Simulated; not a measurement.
# Cs: a test of stability by relaxation, part 3 of 4

The task, for Cs: relax the cell and disturb the structure and relax it again.

DFT PBE, scalar-relativistic, plane waves, PAW. Earlier steps stand in the parts before.

**8. Relaxation of the disturbed structure**

Input file input.yaml:

```yaml
crystal:
  lattice:
    - [-0.0827503744, -3.7671232953, -3.8852974534]
    - [-3.9213835675, -0.0593775955, -3.9086702323]
    - [3.9133230034, 3.8291810678, -7.7499023051]
  atoms:
    - { symbol: Cs, position: [0.3570291461, 0.5847441671, 0.5424560004] }
    - { symbol: Cs, position: [0.1429708539, -0.0847441671, -0.0424560004] }
basis:
  ecutwfc: 420
kpoints:
  mp_grid: { grid: [9, 9, 8] }
hamiltonian:
  xc: pbe
scf:
  occupations: { method: gaussian, width: 0.15 }
output:
  forces: true
  stress: true
  eigenvalues: true
relax:
  adjacent_minimum: "off"
  f_tol: 0.01
  max_steps: 80
  cell: { stress_tol: 0.1 }
```

Started as:

```bash
> dft run input.yaml --threads 2 --pin off --max-ram 5120MiB --backend cpu --events-out ev --progress --plain --runs-dir out
```

The program printed:

```text
Warning: RAYON_NUM_THREADS=2 ignored (pool sized by the plan → 2); use --threads N
Engine: dft, aarch64-unknown-linux-gnu
Pseudopotentials: kind: paw
Pseudopotential: Cs, paw, valence charge 9, recommended cutoff 420 eV (normal), Cs.paw
Functional definition: PBE
  parameter kappa = 0.804
  parameter beta = 0.06672455060314922
  exchange = pbe_x(kappa = kappa, mu = beta*pi^2/3)
  correlation = pbe_c(beta = beta)
Crystal: 2 atoms, lattice volume = 228.267 Å³
Basis set: ecut = 420 eV, 4435 PW (Γ), exchange–correlation on 80×80×128 points (8 copies of the dense FFT grid, shifted against one another)
Bands: 13, of which v1, the nominal top of the filled ones, is band 9 counted from 1 (8 counted from 0)
Symmetry: 2 space group operations
Space group: P-1 (ITA 2), of the structure as read, at distance tolerance 6.1e-5 Å
k-points: 325 of 648
Non-local potential: Cs, projectors of the file, l = 0: 3, l = 1: 2, l = 2: 2, l = 3: 2
PAW form: soft (Blöchl's): semilocal exchange-correlation on the pseudo side does not see the compensation charge
PAW one-centre angular grid: Cs, 194 points (default); XC on 64 Gauss nodes
Initial density: superposition of atomic densities (neutral atoms: chi_scale 0, normalization atom), corrected by the library's trained network
Initial wavefunctions: pseudopotential atomic-orbital guess
Functional: x = pbe(κ = 0.804, μ = 0.2195149727645171), c = pbe(β = 0.06672455060314922)
SCF iter   1: F=—  HF=-11341.422624 eV  |F-HF|=—  |Δ(HF+E_count)|=         —  Δρ=9.93e-4  dr2=3.17e-2  ethr=1.77e-3  ⟨swp⟩=6.3  Hψ=27455  notcnv=0
preconditioner: auto → Kerker (q_TF=auto, 1.787 Å⁻¹)  [metal: Δε(μ)=0.017 eV  Ē_g=1.635 eV  σ=0.150 eV  W_gap=0.06  n_scr=26 (ndim 8)  ℏωp=3.5 eV  f_vac=0.000  D(μ)=2.41/eV (n_scr^D=6)]
SCF iter   2: F=—  HF=-11341.420119 eV  |F-HF|=—  |Δ(HF+E_count)|=   2.51e-3  Δρ=6.66e-4  dr2=1.59e-2  ethr=1.76e-4  ⟨swp⟩=1.0  Hψ=6829  notcnv=0
SCF iter   3: F=—  HF=-11341.417457 eV  |F-HF|=—  |Δ(HF+E_count)|=   2.66e-3  Δρ=1.87e-4  dr2=7.42e-4  ethr=8.82e-5  ⟨swp⟩=1.7  Hψ=4603  notcnv=0
SCF iter   4: F=—  HF=-11341.417432 eV  |F-HF|=—  |Δ(HF+E_count)|=   2.49e-5  Δρ=7.88e-5  dr2=3.73e-5  ethr=4.12e-6  ⟨swp⟩=2.7  Hψ=6971  notcnv=0
SCF iter   5: F=—  HF=-11341.417456 eV  |F-HF|=—  |Δ(HF+E_count)|=   2.39e-5  Δρ=2.73e-5  dr2=7.99e-6  ethr=2.07e-7  ⟨swp⟩=2.0  Hψ=7021  notcnv=0
SCF iter   6: F=—  HF=-11341.417457 eV  |F-HF|=—  |Δ(HF+E_count)|=   6.77e-7  Δρ=9.76e-6  dr2=9.48e-7  ethr=4.44e-8  ⟨swp⟩=2.7  Hψ=6680  notcnv=0
SCF iter   7: F=-11341.417457 eV  HF=-11341.417457 eV  |F-HF|=4.82e-8  |Δ(HF+E_count)|=   3.82e-7  Δρ=3.28e-6  dr2=6.60e-8  ethr=5.56e-10  ⟨swp⟩=4.9  Hψ=25453  notcnv=0
SCF 1 converged in 7 iterations: F = -11341.417457 eV  dr2 = 6.60e-8
relax step   1: F+E_penalty+E_count = -11341.41745717 eV  Δ(F+E_penalty+E_count) = +0.000e0 eV  max|allowed force component| = 1.924e-1 eV/Å  Δτ_max = 0.0000 Å  P = +0.221 GPa  Ω = 228.267 Å³  (7 SCF iters, dr2 threshold 1.00e-7 eV, accepted)
Crystal: 2 atoms, lattice volume = 226.651 Å³
Basis set: ecut = 420 eV, 4407 PW (Γ), exchange–correlation on 80×80×128 points (8 copies of the dense FFT grid, shifted against one another)
Initial density: handed on by an earlier stage of this run
Initial wavefunctions: those handed on with the density
iter 1 solved again at ethr=2.34e-6 eV; its pass at ethr=3.10e-3 eV (dr2=4.21e-4 eV) is discarded
SCF iter   1: F=—  HF=-11341.445480 eV  |F-HF|=—  |Δ(HF+E_count)|=         —  Δρ=1.57e-4  dr2=4.21e-4  ethr=2.34e-6  ⟨swp⟩=2.6  Hψ=38508  notcnv=0
preconditioner: auto → Kerker (q_TF=auto, 1.789 Å⁻¹)  [metal: Δε(μ)=0.009 eV  Ē_g=1.646 eV  σ=0.150 eV  W_gap=0.03  n_scr=26 (ndim 8)  ℏωp=3.5 eV  f_vac=0.000  D(μ)=2.40/eV (n_scr^D=6)]
SCF iter   2: F=—  HF=-11341.445476 eV  |F-HF|=—  |Δ(HF+E_count)|=   4.39e-6  Δρ=1.12e-4  dr2=2.70e-4  ethr=2.34e-6  ⟨swp⟩=1.0  Hψ=4225  notcnv=0
SCF iter   3: F=—  HF=-11341.445453 eV  |F-HF|=—  |Δ(HF+E_count)|=   2.31e-5  Δρ=3.95e-5  dr2=4.70e-5  ethr=1.50e-6  ⟨swp⟩=1.1  Hψ=4243  notcnv=0
SCF iter   4: F=—  HF=-11341.445469 eV  |F-HF|=—  |Δ(HF+E_count)|=   1.61e-5  Δρ=7.65e-6  dr2=3.20e-7  ethr=2.61e-7  ⟨swp⟩=2.0  Hψ=5100  notcnv=0
SCF iter   5: F=-11341.445469 eV  HF=-11341.445469 eV  |F-HF|=2.79e-8  |Δ(HF+E_count)|=   3.62e-7  Δρ=4.34e-6  dr2=1.37e-7  ethr=1.11e-9  ⟨swp⟩=6.8  Hψ=24343  notcnv=0
SCF 2 converged in 5 iterations: F = -11341.445469 eV  dr2 = 1.37e-7
relax step   2: F+E_penalty+E_count = -11341.44546939 eV  Δ(F+E_penalty+E_count) = -2.801e-2 eV  max|allowed force component| = 1.613e-1 eV/Å  Δτ_max = 0.0610 Å  P = +0.194 GPa  Ω = 226.651 Å³  energy of the carried Pulay correction = +1.752e-6 eV  (5 SCF iters, dr2 threshold 2.00e-7 eV, accepted)
Crystal: 2 atoms, lattice volume = 225.168 Å³
Basis set: ecut = 420 eV, 4383 PW (Γ), exchange–correlation on 80×80×128 points (8 copies of the dense FFT grid, shifted against one another)
iter 1 solved again at ethr=2.25e-5 eV; its pass at ethr=3.10e-3 eV (dr2=4.05e-3 eV) is discarded
SCF iter   1: F=—  HF=-11341.509401 eV  |F-HF|=—  |Δ(HF+E_count)|=         —  Δρ=4.58e-4  dr2=3.98e-3  ethr=2.25e-5  ⟨swp⟩=2.7  Hψ=37398  notcnv=0
preconditioner: auto → Kerker (q_TF=auto, 1.791 Å⁻¹)  [metal: Δε(μ)=0.005 eV  Ē_g=1.660 eV  σ=0.150 eV  W_gap=0.02  n_scr=26 (ndim 8)  ℏωp=3.5 eV  f_vac=0.000  D(μ)=2.43/eV (n_scr^D=8)]
SCF iter   2: F=—  HF=-11341.509274 eV  |F-HF|=—  |Δ(HF+E_count)|=   1.27e-4  Δρ=3.35e-4  dr2=2.53e-3  ethr=2.21e-5  ⟨swp⟩=1.0  Hψ=4225  notcnv=0
SCF iter   3: F=—  HF=-11341.509036 eV  |F-HF|=—  |Δ(HF+E_count)|=   2.38e-4  Δρ=1.31e-4  dr2=4.71e-4  ethr=1.41e-5  ⟨swp⟩=1.0  Hψ=4241  notcnv=0
SCF iter   4: F=—  HF=-11341.508971 eV  |F-HF|=—  |Δ(HF+E_count)|=   6.45e-5  Δρ=2.74e-5  dr2=2.24e-6  ethr=2.62e-6  ⟨swp⟩=2.3  Hψ=6498  notcnv=0
SCF iter   5: F=—  HF=-11341.508993 eV  |F-HF|=—  |Δ(HF+E_count)|=   2.13e-5  Δρ=1.21e-5  dr2=7.59e-7  ethr=1.11e-9  ⟨swp⟩=8.0  Hψ=26277  notcnv=0
SCF iter   6: F=-11341.508993 eV  HF=-11341.508993 eV  |F-HF|=3.57e-8  |Δ(HF+E_count)|=   4.83e-7  Δρ=3.47e-6  dr2=8.28e-8  ethr=1.11e-9  ⟨swp⟩=3.0  Hψ=17249  notcnv=0
SCF 3 converged in 6 iterations: F = -11341.508993 eV  dr2 = 8.28e-8
relax step   3: F+E_penalty+E_count = -11341.50899316 eV  Δ(F+E_penalty+E_count) = -6.352e-2 eV  max|allowed force component| = 7.647e-2 eV/Å  Δτ_max = 0.1941 Å  P = +0.113 GPa  Ω = 225.168 Å³  energy of the carried Pulay correction = +3.370e-6 eV  (6 SCF iters, dr2 threshold 2.00e-7 eV, accepted)
Crystal: 2 atoms, lattice volume = 228.883 Å³
Basis set: ecut = 420 eV, 4461 PW (Γ), exchange–correlation on 80×80×128 points (8 copies of the dense FFT grid, shifted against one another)
iter 1 solved again at ethr=1.39e-5 eV; its pass at ethr=3.10e-3 eV (dr2=2.50e-3 eV) is discarded
SCF iter   1: F=—  HF=-11341.533977 eV  |F-HF|=—  |Δ(HF+E_count)|=         —  Δρ=4.59e-4  dr2=2.38e-3  ethr=1.39e-5  ⟨swp⟩=2.9  Hψ=40009  notcnv=0
preconditioner: auto → Kerker (q_TF=auto, 1.786 Å⁻¹)  [metal: Δε(μ)=0.003 eV  Ē_g=1.658 eV  σ=0.150 eV  W_gap=0.01  n_scr=24 (ndim 8)  ℏωp=3.5 eV  f_vac=0.000  D(μ)=2.41/eV (n_scr^D=6)]
SCF iter   2: F=—  HF=-11341.533882 eV  |F-HF|=—  |Δ(HF+E_count)|=   9.46e-5  Δρ=2.98e-4  dr2=1.35e-3  ethr=1.32e-5  ⟨swp⟩=1.0  Hψ=4225  notcnv=0
SCF iter   3: F=—  HF=-11341.533848 eV  |F-HF|=—  |Δ(HF+E_count)|=   3.43e-5  Δρ=1.07e-4  dr2=1.38e-4  ethr=7.51e-6  ⟨swp⟩=2.2  Hψ=6586  notcnv=0
SCF iter   4: F=—  HF=-11341.533874 eV  |F-HF|=—  |Δ(HF+E_count)|=   2.67e-5  Δρ=4.09e-5  dr2=9.95e-6  ethr=7.65e-7  ⟨swp⟩=2.8  Hψ=6714  notcnv=0
SCF iter   5: F=—  HF=-11341.533873 eV  |F-HF|=—  |Δ(HF+E_count)|=   1.86e-6  Δρ=9.05e-6  dr2=5.16e-7  ethr=5.53e-8  ⟨swp⟩=2.1  Hψ=6630  notcnv=0
SCF iter   6: F=-11341.533873 eV  HF=-11341.533873 eV  |F-HF|=3.77e-8  |Δ(HF+E_count)|=   2.40e-7  Δρ=2.75e-6  dr2=4.84e-8  ethr=1.11e-9  ⟨swp⟩=6.9  Hψ=24836  notcnv=0
SCF 4 converged in 6 iterations: F = -11341.533873 eV  dr2 = 4.84e-8
relax step   4: F+E_penalty+E_count = -11341.53387283 eV  Δ(F+E_penalty+E_count) = -2.488e-2 eV  max|allowed force component| = 2.943e-2 eV/Å  Δτ_max = 0.2000 Å  P = +0.053 GPa  Ω = 228.883 Å³  energy of the carried Pulay correction = -6.648e-7 eV  (6 SCF iters, dr2 threshold 2.00e-7 eV, accepted)
Crystal: 2 atoms, lattice volume = 231.483 Å³
Basis set: ecut = 420 eV, 4497 PW (Γ), exchange–correlation on 80×80×128 points (8 copies of the dense FFT grid, shifted against one another)
iter 1 solved again at ethr=7.13e-6 eV; its pass at ethr=3.10e-3 eV (dr2=1.28e-3 eV) is discarded
SCF iter   1: F=—  HF=-11341.541118 eV  |F-HF|=—  |Δ(HF+E_count)|=         —  Δρ=4.47e-4  dr2=1.50e-3  ethr=7.13e-6  ⟨swp⟩=2.8  Hψ=39891  notcnv=0
preconditioner: auto → Kerker (q_TF=auto, 1.782 Å⁻¹)  [metal: Δε(μ)=0.013 eV  Ē_g=1.658 eV  σ=0.150 eV  W_gap=0.05  n_scr=24 (ndim 8)  ℏωp=3.5 eV  f_vac=0.000  D(μ)=2.41/eV (n_scr^D=6)]
SCF iter   2: F=—  HF=-11341.541051 eV  |F-HF|=—  |Δ(HF+E_count)|=   6.76e-5  Δρ=2.74e-4  dr2=7.09e-4  ethr=7.13e-6  ⟨swp⟩=1.0  Hψ=4237  notcnv=0
SCF iter   3: F=—  HF=-11341.541133 eV  |F-HF|=—  |Δ(HF+E_count)|=   8.25e-5  Δρ=1.10e-4  dr2=5.38e-5  ethr=3.94e-6  ⟨swp⟩=2.2  Hψ=6499  notcnv=0
SCF iter   4: F=—  HF=-11341.541187 eV  |F-HF|=—  |Δ(HF+E_count)|=   5.34e-5  Δρ=5.04e-5  dr2=1.62e-5  ethr=2.99e-7  ⟨swp⟩=2.1  Hψ=6921  notcnv=0
SCF iter   5: F=—  HF=-11341.541184 eV  |F-HF|=—  |Δ(HF+E_count)|=   2.28e-6  Δρ=1.10e-5  dr2=7.32e-7  ethr=8.99e-8  ⟨swp⟩=2.0  Hψ=6509  notcnv=0
SCF iter   6: F=-11341.541185 eV  HF=-11341.541185 eV  |F-HF|=3.60e-8  |Δ(HF+E_count)|=   2.99e-7  Δρ=2.49e-6  dr2=4.15e-8  ethr=3.01e-10  ⟨swp⟩=4.5  Hψ=23750  notcnv=0
SCF 5 converged in 6 iterations: F = -11341.541185 eV  dr2 = 4.15e-8
relax step   5: F+E_penalty+E_count = -11341.54118475 eV  Δ(F+E_penalty+E_count) = -7.312e-3 eV  max|allowed force component| = 1.696e-2 eV/Å  Δτ_max = 0.2000 Å  P = +0.025 GPa  Ω = 231.483 Å³  energy of the carried Pulay correction = -3.450e-6 eV  (6 SCF iters, dr2 threshold 5.41e-8 eV, accepted)
Crystal: 2 atoms, lattice volume = 233.492 Å³
Basis set: ecut = 420 eV, 4547 PW (Γ), exchange–correlation on 80×80×128 points (8 copies of the dense FFT grid, shifted against one another)
iter 1 solved again at ethr=4.00e-6 eV; its pass at ethr=3.10e-3 eV (dr2=7.20e-4 eV) is discarded
SCF iter   1: F=—  HF=-11341.542865 eV  |F-HF|=—  |Δ(HF+E_count)|=         —  Δρ=2.67e-4  dr2=5.64e-4  ethr=4.00e-6  ⟨swp⟩=3.0  Hψ=38125  notcnv=0
preconditioner: auto → Kerker (q_TF=auto, 1.780 Å⁻¹)  [metal: Δε(μ)=0.008 eV  Ē_g=1.656 eV  σ=0.150 eV  W_gap=0.03  n_scr=24 (ndim 8)  ℏωp=3.4 eV  f_vac=0.000  D(μ)=2.40/eV (n_scr^D=6)]
SCF iter   2: F=—  HF=-11341.542858 eV  |F-HF|=—  |Δ(HF+E_count)|=   6.36e-6  Δρ=1.60e-4  dr2=2.62e-4  ethr=3.14e-6  ⟨swp⟩=1.3  Hψ=4735  notcnv=0
SCF iter   3: F=—  HF=-11341.542890 eV  |F-HF|=—  |Δ(HF+E_count)|=   3.20e-5  Δρ=5.61e-5  dr2=2.35e-5  ethr=1.45e-6  ⟨swp⟩=2.3  Hψ=6421  notcnv=0
SCF iter   4: F=—  HF=-11341.542901 eV  |F-HF|=—  |Δ(HF+E_count)|=   1.06e-5  Δρ=1.15e-5  dr2=1.04e-6  ethr=1.30e-7  ⟨swp⟩=2.5  Hψ=5723  notcnv=0
SCF iter   5: F=—  HF=-11341.542924 eV  |F-HF|=—  |Δ(HF+E_count)|=   2.29e-5  Δρ=4.55e-6  dr2=1.35e-7  ethr=5.76e-9  ⟨swp⟩=2.0  Hψ=6666  notcnv=0
SCF iter   6: F=-11341.542924 eV  HF=-11341.542924 eV  |F-HF|=8.37e-9  |Δ(HF+E_count)|=   1.14e-7  Δρ=1.16e-6  dr2=8.01e-9  ethr=9.98e-11  ⟨swp⟩=6.7  Hψ=23738  notcnv=0
SCF 6 converged in 6 iterations: F = -11341.542924 eV  dr2 = 8.01e-9
relax step   6: F+E_penalty+E_count = -11341.54292399 eV  Δ(F+E_penalty+E_count) = -1.739e-3 eV  max|allowed force component| = 3.991e-3 eV/Å  Δτ_max = 0.1203 Å  P = +0.007 GPa  Ω = 233.492 Å³  energy of the carried Pulay correction = -5.580e-6 eV  (6 SCF iters, dr2 threshold 1.80e-8 eV, accepted)
Crystal: 2 atoms, lattice volume = 234.489 Å³
Basis set: ecut = 420 eV, 4577 PW (Γ), exchange–correlation on 80×80×128 points (8 copies of the dense FFT grid, shifted against one another)
iter 1 solved again at ethr=5.16e-7 eV; its pass at ethr=3.10e-3 eV (dr2=9.29e-5 eV) is discarded
SCF iter   1: F=—  HF=-11341.543194 eV  |F-HF|=—  |Δ(HF+E_count)|=         —  Δρ=5.31e-5  dr2=2.12e-5  ethr=5.16e-7  ⟨swp⟩=3.2  Hψ=37766  notcnv=0
preconditioner: auto → Kerker (q_TF=auto, 1.779 Å⁻¹)  [metal: Δε(μ)=0.009 eV  Ē_g=1.654 eV  σ=0.150 eV  W_gap=0.03  n_scr=24 (ndim 8)  ℏωp=3.4 eV  f_vac=0.000  D(μ)=2.40/eV (n_scr^D=6)]
SCF iter   2: F=—  HF=-11341.543196 eV  |F-HF|=—  |Δ(HF+E_count)|=   2.05e-6  Δρ=3.19e-5  dr2=9.88e-6  ethr=1.18e-7  ⟨swp⟩=1.1  Hψ=4457  notcnv=0
SCF iter   3: F=—  HF=-11341.543197 eV  |F-HF|=—  |Δ(HF+E_count)|=   1.55e-6  Δρ=1.15e-5  dr2=7.93e-7  ethr=5.49e-8  ⟨swp⟩=2.3  Hψ=6490  notcnv=0
SCF iter   4: F=—  HF=-11341.543220 eV  |F-HF|=—  |Δ(HF+E_count)|=   2.32e-5  Δρ=3.11e-6  dr2=7.13e-8  ethr=4.41e-9  ⟨swp⟩=2.8  Hψ=7130  notcnv=0
SCF iter   5: F=—  HF=-11341.543220 eV  |F-HF|=—  |Δ(HF+E_count)|=   1.41e-8  Δρ=1.01e-6  dr2=6.56e-9  ethr=3.96e-10  ⟨swp⟩=2.0  Hψ=6537  notcnv=0
SCF iter   6: F=—  HF=-11341.543220 eV  |F-HF|=—  |Δ(HF+E_count)|=   4.40e-9  Δρ=2.53e-7  dr2=3.94e-10  ethr=3.65e-11  ⟨swp⟩=2.7  Hψ=7340  notcnv=0
SCF iter   7: F=-11341.543220 eV  HF=-11341.543220 eV  |F-HF|=2.36e-11  |Δ(HF+E_count)|=  4.62e-10  Δρ=5.82e-8  dr2=1.92e-11  ethr=1.00e-12  ⟨swp⟩=5.1  Hψ=15683  notcnv=0
SCF 7 converged in 7 iterations: F = -11341.543220 eV  dr2 = 1.92e-11
relax step   7: F+E_penalty+E_count = -11341.54322033 eV  Δ(F+E_penalty+E_count) = -2.963e-4 eV  max|allowed force component| = 1.878e-3 eV/Å  Δτ_max = 0.0231 Å  P = -0.002 GPa  Ω = 234.489 Å³  energy of the carried Pulay correction = -6.630e-6 eV  (7 SCF iters, accepted)
Crystal: 2 atoms, lattice volume = 235.487 Å³
Basis set: ecut = 420 eV, 4583 PW (Γ), exchange–correlation on 80×80×128 points (8 copies of the dense FFT grid, shifted against one another)
iter 1 solved again at ethr=1.78e-6 eV; its pass at ethr=3.10e-3 eV (dr2=3.20e-4 eV) is discarded
SCF iter   1: F=—  HF=-11341.543479 eV  |F-HF|=—  |Δ(HF+E_count)|=         —  Δρ=3.93e-5  dr2=1.09e-5  ethr=1.78e-6  ⟨swp⟩=3.2  Hψ=37205  notcnv=0
preconditioner: auto → Kerker (q_TF=auto, 1.777 Å⁻¹)  [metal: Δε(μ)=0.002 eV  Ē_g=1.651 eV  σ=0.150 eV  W_gap=0.01  n_scr=24 (ndim 8)  ℏωp=3.4 eV  f_vac=0.000  D(μ)=2.39/eV (n_scr^D=6)]
SCF iter   2: F=—  HF=-11341.543483 eV  |F-HF|=—  |Δ(HF+E_count)|=   3.49e-6  Δρ=2.39e-5  dr2=5.22e-6  ethr=6.05e-8  ⟨swp⟩=1.2  Hψ=4766  notcnv=0
SCF iter   3: F=—  HF=-11341.543485 eV  |F-HF|=—  |Δ(HF+E_count)|=   2.15e-6  Δρ=8.28e-6  dr2=4.26e-7  ethr=2.90e-8  ⟨swp⟩=2.0  Hψ=6531  notcnv=0
SCF iter   4: F=—  HF=-11341.543508 eV  |F-HF|=—  |Δ(HF+E_count)|=   2.29e-5  Δρ=2.44e-6  dr2=4.01e-8  ethr=2.37e-9  ⟨swp⟩=2.7  Hψ=7223  notcnv=0
SCF iter   5: F=—  HF=-11341.543508 eV  |F-HF|=—  |Δ(HF+E_count)|=   4.00e-9  Δρ=7.62e-7  dr2=3.55e-9  ethr=2.23e-10  ⟨swp⟩=2.0  Hψ=6546  notcnv=0
SCF iter   6: F=—  HF=-11341.543508 eV  |F-HF|=—  |Δ(HF+E_count)|=   2.46e-9  Δρ=2.15e-7  dr2=3.02e-10  ethr=1.97e-11  ⟨swp⟩=2.8  Hψ=7372  notcnv=0
SCF iter   7: F=-11341.543508 eV  HF=-11341.543508 eV  |F-HF|=1.27e-11  |Δ(HF+E_count)|=  3.09e-10  Δρ=5.72e-8  dr2=2.05e-11  ethr=1.00e-12  ⟨swp⟩=4.9  Hψ=15371  notcnv=0
SCF 8 converged in 7 iterations: F = -11341.543508 eV  dr2 = 2.05e-11
relax step   8: F+E_penalty+E_count = -11341.54350768 eV  Δ(F+E_penalty+E_count) = -2.874e-4 eV  max|allowed force component| = 1.011e-3 eV/Å  Δτ_max = 0.0156 Å  P = -0.010 GPa  Ω = 235.487 Å³  energy of the carried Pulay correction = -7.677e-6 eV  (7 SCF iters, accepted)
Basis set: ecut = 420 eV, 4583 PW (Γ), exchange–correlation on 80×80×144 points (8 copies of the dense FFT grid, shifted against one another)
Initial wavefunctions: pseudopotential atomic-orbital guess (no wavefunctions were taken with the density)
iter 1 solved again at ethr=3.77e-8 eV; its pass at ethr=3.10e-3 eV (dr2=6.79e-6 eV) is discarded
SCF iter   1: F=—  HF=-11341.543469 eV  |F-HF|=—  |Δ(HF+E_count)|=         —  Δρ=3.87e-6  dr2=3.05e-9  ethr=3.77e-8  ⟨swp⟩=4.6  Hψ=43682  notcnv=0
SCF iter   2: F=—  HF=-11341.543521 eV  |F-HF|=—  |Δ(HF+E_count)|=   5.19e-5  Δρ=2.02e-6  dr2=8.30e-10  ethr=1.69e-11  ⟨swp⟩=2.7  Hψ=8036  notcnv=0
SCF iter   3: F=-11341.543521 eV  HF=-11341.543521 eV  |F-HF|=1.46e-11  |Δ(HF+E_count)|=   8.09e-8  Δρ=7.44e-8  dr2=1.45e-11  ethr=1.00e-12  ⟨swp⟩=4.2  Hψ=21310  notcnv=0
SCF 9 converged in 3 iterations: F = -11341.543521 eV  dr2 = 1.45e-11
relax step   9: F+E_penalty+E_count = -11341.54352071 eV  Δ(F+E_penalty+E_count) = -1.302e-5 eV  max|allowed force component| = 1.011e-3 eV/Å  Δτ_max = 0.0000 Å  P = -0.010 GPa  Ω = 235.487 Å³  stress off target by 2.97e-2 GPa  SCF on the basis re-selected at this cell (its energy is not comparable with the rows above)  (3 SCF iters)
basis re-selected at this cell: Δ(F+E_penalty+E_count) = -1.302e-5 eV, ΔP = +0.000 GPa vs the last step (what re-selecting the basis moved, of the pressure what is left beyond the Pulay correction that the steps carried, after the strain that the cell walked since its last selection, with what the two solves' SCF thresholds leave and, on support functions, any second-order correction that the steps lacked; it is no measure of the basis error at this ecutwfc). The dense FFT grid was sized anew with the basis: this SCF ran on 40×40×72 points, the steps before it on 40×40×64, so part of this shift can come from that change (see relax.cell in the input reference). This SCF's stress stands 2.97e-2 GPa from its target on what of the cell is left free (relax.cell.stress_tol is 1.00e-1 GPa) and its largest allowed force component is 1.01e-3 eV/Å (relax.f_tol is 1.00e-2 eV/Å): within both
SCF converged after 3 iterations
Free energy (F): -11341.543521 eV
Harris-Foulkes:  -11341.543521 eV  (|F-HF|=1.46e-11)
Internal energy: -11341.516623 eV  (E = F + TS)
E sigma→0 (E₀):  -11341.530072 eV
Entropy (-TS):   -0.026898 eV (-13.449 meV/atom)
Fermi energy:    2.139335 eV
--- Per-component energies (eV) ---
  E_band       = -186.241703
  E_kinetic    = 281.391201
  E_local      = -796.306488  (includes V_loc(G=0)·N_el)
  E_nonlocal   = 60.431095
  E_hartree    = 279.431096
  E_xc         = -345.676516
  E_vxc        = -248.980228  (∫ρ·V_xc dr)
  E_paw        = -10133.515748  (= ΣΔE_a)
  E_vpaw       = -41.639435  (= ΣTr[D̂ρ^β])
  E_aug_tail   = -0.000003  (compensation charges beyond the density's cutoff)
  E_ewald      = -687.271260
  E_smearing   = -0.026898  (= −TS)
  E_closure    = 0.000000  (closes the sum)
  Σ components = -11341.543521   (vs F -11341.543521, Δ=0.00e0)
--- Forces (eV/Å), atoms counted from 1 ---
  atom   1  Cs     0.00001367    -0.00013532    -0.00101087
  atom   2  Cs    -0.00001367     0.00013532     0.00101087
  max |Σ_I F_I| component: 0.00e0 eV/Å
--- Stress (GPa, compression-positive) ---
       -0.013377       0.003745       0.013402
        0.003745       0.001797      -0.003062
        0.013402      -0.003062      -0.017403
  P = ⅓ Tr σ = -0.0097 GPa (-0.097 kbar)
--- Band table (eV; the first three rows and the last of 325) ---
  k-point 0: bands = ["-21.7339", "-21.7287", "-8.6081", "-8.5059", "-8.4923", "-8.4853", "-8.4829", "-8.4829", "0.4749", "2.0905", "2.8455", "4.3160", "4.4517"]
  k-point 1: bands = ["-21.7337", "-21.7289", "-8.6035", "-8.5050", "-8.4920", "-8.4897", "-8.4838", "-8.4837", "0.5144", "1.9522", "2.9633", "4.3345", "4.4033"]
  k-point 2: bands = ["-21.7332", "-21.7295", "-8.5905", "-8.5034", "-8.5025", "-8.4910", "-8.4863", "-8.4848", "0.6310", "1.6684", "3.1970", "4.2344", "4.3877"]
  k-point 324: bands = ["-21.7273", "-21.7267", "-8.5911", "-8.5876", "-8.5444", "-8.5363", "-8.5230", "-8.5135", "2.4313", "2.5133", "2.9915", "3.1048", "3.6456"]
--- Relaxed structure (8 steps of the walk, 8 accepted, 1 SCFs on fresh bases) ---
  F+E_penalty+E_count = -11341.54352071 eV   max|allowed force component| = 1.011e-3 eV/Å   (the final SCF, on the basis selected at the relaxed cell)
  cell:  # Å, volume = 235.4872 Å³
    - [0.033239541210192486, -3.703983008753411, -3.9882695965024517]
    - [-3.9379069447743538, 0.002797049507529752, -3.954161297806773]
    - [4.059333050898801, 3.717580119953306, -8.029256334662465]
  atoms:
    - { symbol: Cs, position: [0.4975777488686551, 0.5002607493429146, 0.499868458640857] }
    - { symbol: Cs, position: [0.002422251131344992, -0.0002607493429147589, 0.0001315413591428725] }
```

Run time: 4.5 min. Hardware: 2 threads of Arm Neoverse V1, shared host; peak memory 1.2 GiB.

Relaxation path:

```
step  E - E(step 1) (eV/cell)  largest force component (eV/Å)  pressure (GPa)  volume (Å³)
   1                   0.0000                          0.1924            0.22       228.27
   2                  -0.0280                          0.1613            0.19       226.65
   3                  -0.0915                          0.0765            0.11       225.17
   4                  -0.1164                          0.0294            0.05       228.88
   5                  -0.1237                          0.0170            0.03       231.48
   6                  -0.1255                          0.0040            0.01       233.49
   7                  -0.1258                          0.0019            0.00       234.49
   8                  -0.1261                          0.0010           -0.01       235.49
   9                  -0.1261                          0.0010           -0.01       235.49
```

Step 1 is the start. Step 9 repeats the geometry before it on a plane-wave basis chosen anew for that cell, so its energy need not be comparable with the rows above.

|  | before | after | change |
| --- | --- | --- | --- |
| a (Å) | 5.412 | 5.443 | +0.6 % |
| b (Å) | 5.537 | 5.581 | +0.8 % |
| c (Å) | 9.489 | 9.735 | +2.6 % |
| α (°) | 73.73 | 73.12 | -0.8 % |
| β (°) | 72.60 | 69.69 | -4.0 % |
| γ (°) | 58.33 | 59.03 | +1.2 % |
| volume (Å³/atom) | 114.13 | 117.74 | +3.2 % |
| shortest distance (Å) | 4.392 | 5.432 | +23.7 % |
| space group (0.01 Å) | P-1 | P-1 | same |


[end of part 3 of 4]
